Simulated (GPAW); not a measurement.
InSe2:

```
CELL_PARAMETERS angstrom
3.89489 0.00000 0.00000
0.00000 3.89489 0.00000
0.00000 0.00000 9.62623
ATOMIC_POSITIONS crystal
In 0.50000 0.00000 0.29353
In 0.00000 0.50000 0.70647
Se 0.50000 0.50000 0.00000
Se 0.00000 0.00000 0.00000
Se 0.50000 0.00000 0.63379
Se 0.00000 0.50000 0.36621
```

The cell comes from a database or a generator and needn't be the stable form of this composition.

| Quantity | Value |
| --- | --- |
| Program | GPAW 26.7.0 |
| Task | relaxation of cell and atoms |
| Functional | PBEsol |
| Dispersion | D3(BJ) |
| Potentials or basis | PAW data sets generated in the run's folder for this functional |
| Cutoff | 600 eV |
| Basis | pw |
| k mesh | 5 × 5 × 2 |
| Occupations | fermi-dirac, width 0.05 eV |
| Spin | no spin polarisation |

At the start: pressure -6.0 GPa; volume 24.34 Å³/atom.

Problem. How do energy, volume and symmetry change on relaxing?

Solution. Over 19 steps the energy falls by 55.6 meV/atom and the volume is 21.62 Å³/atom (-11.2 %); space group P4/nmm (No. 129, to 0.05 Å).

Step by step:
| step | energy change (eV) | largest force (eV/Å) | pressure (GPa) | volume (Å³) |
| --- | --- | --- | --- | --- |
| 1 | 0.0000 | 0.0730 | -6.00 | 146.03 |
| 2 | -0.0353 | 0.0780 | -5.68 | 145.08 |
| 3 | -0.2719 | 0.1901 | 0.31 | 132.14 |
| 4 | -0.2770 | 0.1567 | -0.23 | 132.93 |
| 5 | -0.2859 | 0.1041 | -0.67 | 133.35 |
| 6 | -0.3042 | 0.0199 | -1.04 | 133.05 |
| 7 | -0.3155 | 0.1087 | -0.74 | 131.73 |
| 8 | -0.3189 | 0.1256 | -0.26 | 130.71 |
| 9 | -0.3203 | 0.1099 | 0.06 | 130.19 |
| 10 | -0.3217 | 0.0824 | 0.28 | 129.82 |
| 11 | -0.3246 | 0.0527 | 0.50 | 129.38 |
| 12 | -0.3278 | 0.0480 | 0.48 | 129.22 |
| 13 | -0.3296 | 0.0792 | 0.24 | 129.44 |
| 14 | -0.3303 | 0.0786 | 0.04 | 129.68 |
| 15 | -0.3309 | 0.0712 | -0.11 | 129.87 |
| 16 | -0.3318 | 0.0679 | -0.24 | 130.04 |
| 17 | -0.3328 | 0.0479 | -0.30 | 130.09 |
| 18 | -0.3334 | 0.0182 | -0.19 | 129.92 |
| 19 | -0.3335 | 0.0074 | -0.05 | 129.73 |

Final structure:
```yaml
crystal:
  lattice:
    - [3.80370, 0.00000, 0.00000]
    - [0.00000, 3.80370, 0.00000]
    - [0.00000, 0.00000, 8.96683]
  atoms:
    - { symbol: In, position: [0.50000, 0.00000, 0.29654] }
    - { symbol: In, position: [0.00000, 0.50000, 0.70346] }
    - { symbol: Se, position: [0.50000, 0.50000, 0.00000] }
    - { symbol: Se, position: [0.00000, 0.00000, 0.00000] }
    - { symbol: Se, position: [0.50000, 0.00000, 0.63010] }
    - { symbol: Se, position: [0.00000, 0.50000, 0.36990] }
```

Caveat: the real-space grid changes only in steps as the cell moves; pairwise dispersion overbinds metals, which lowers pressure and volume.

Run time: the PBEsol+D3(BJ) cell relaxation behind this (6 atoms in its input) took 5.4 min (wall time) on one thread of AMD EPYC 9R45 (Zen 5). The host was shared with other jobs.
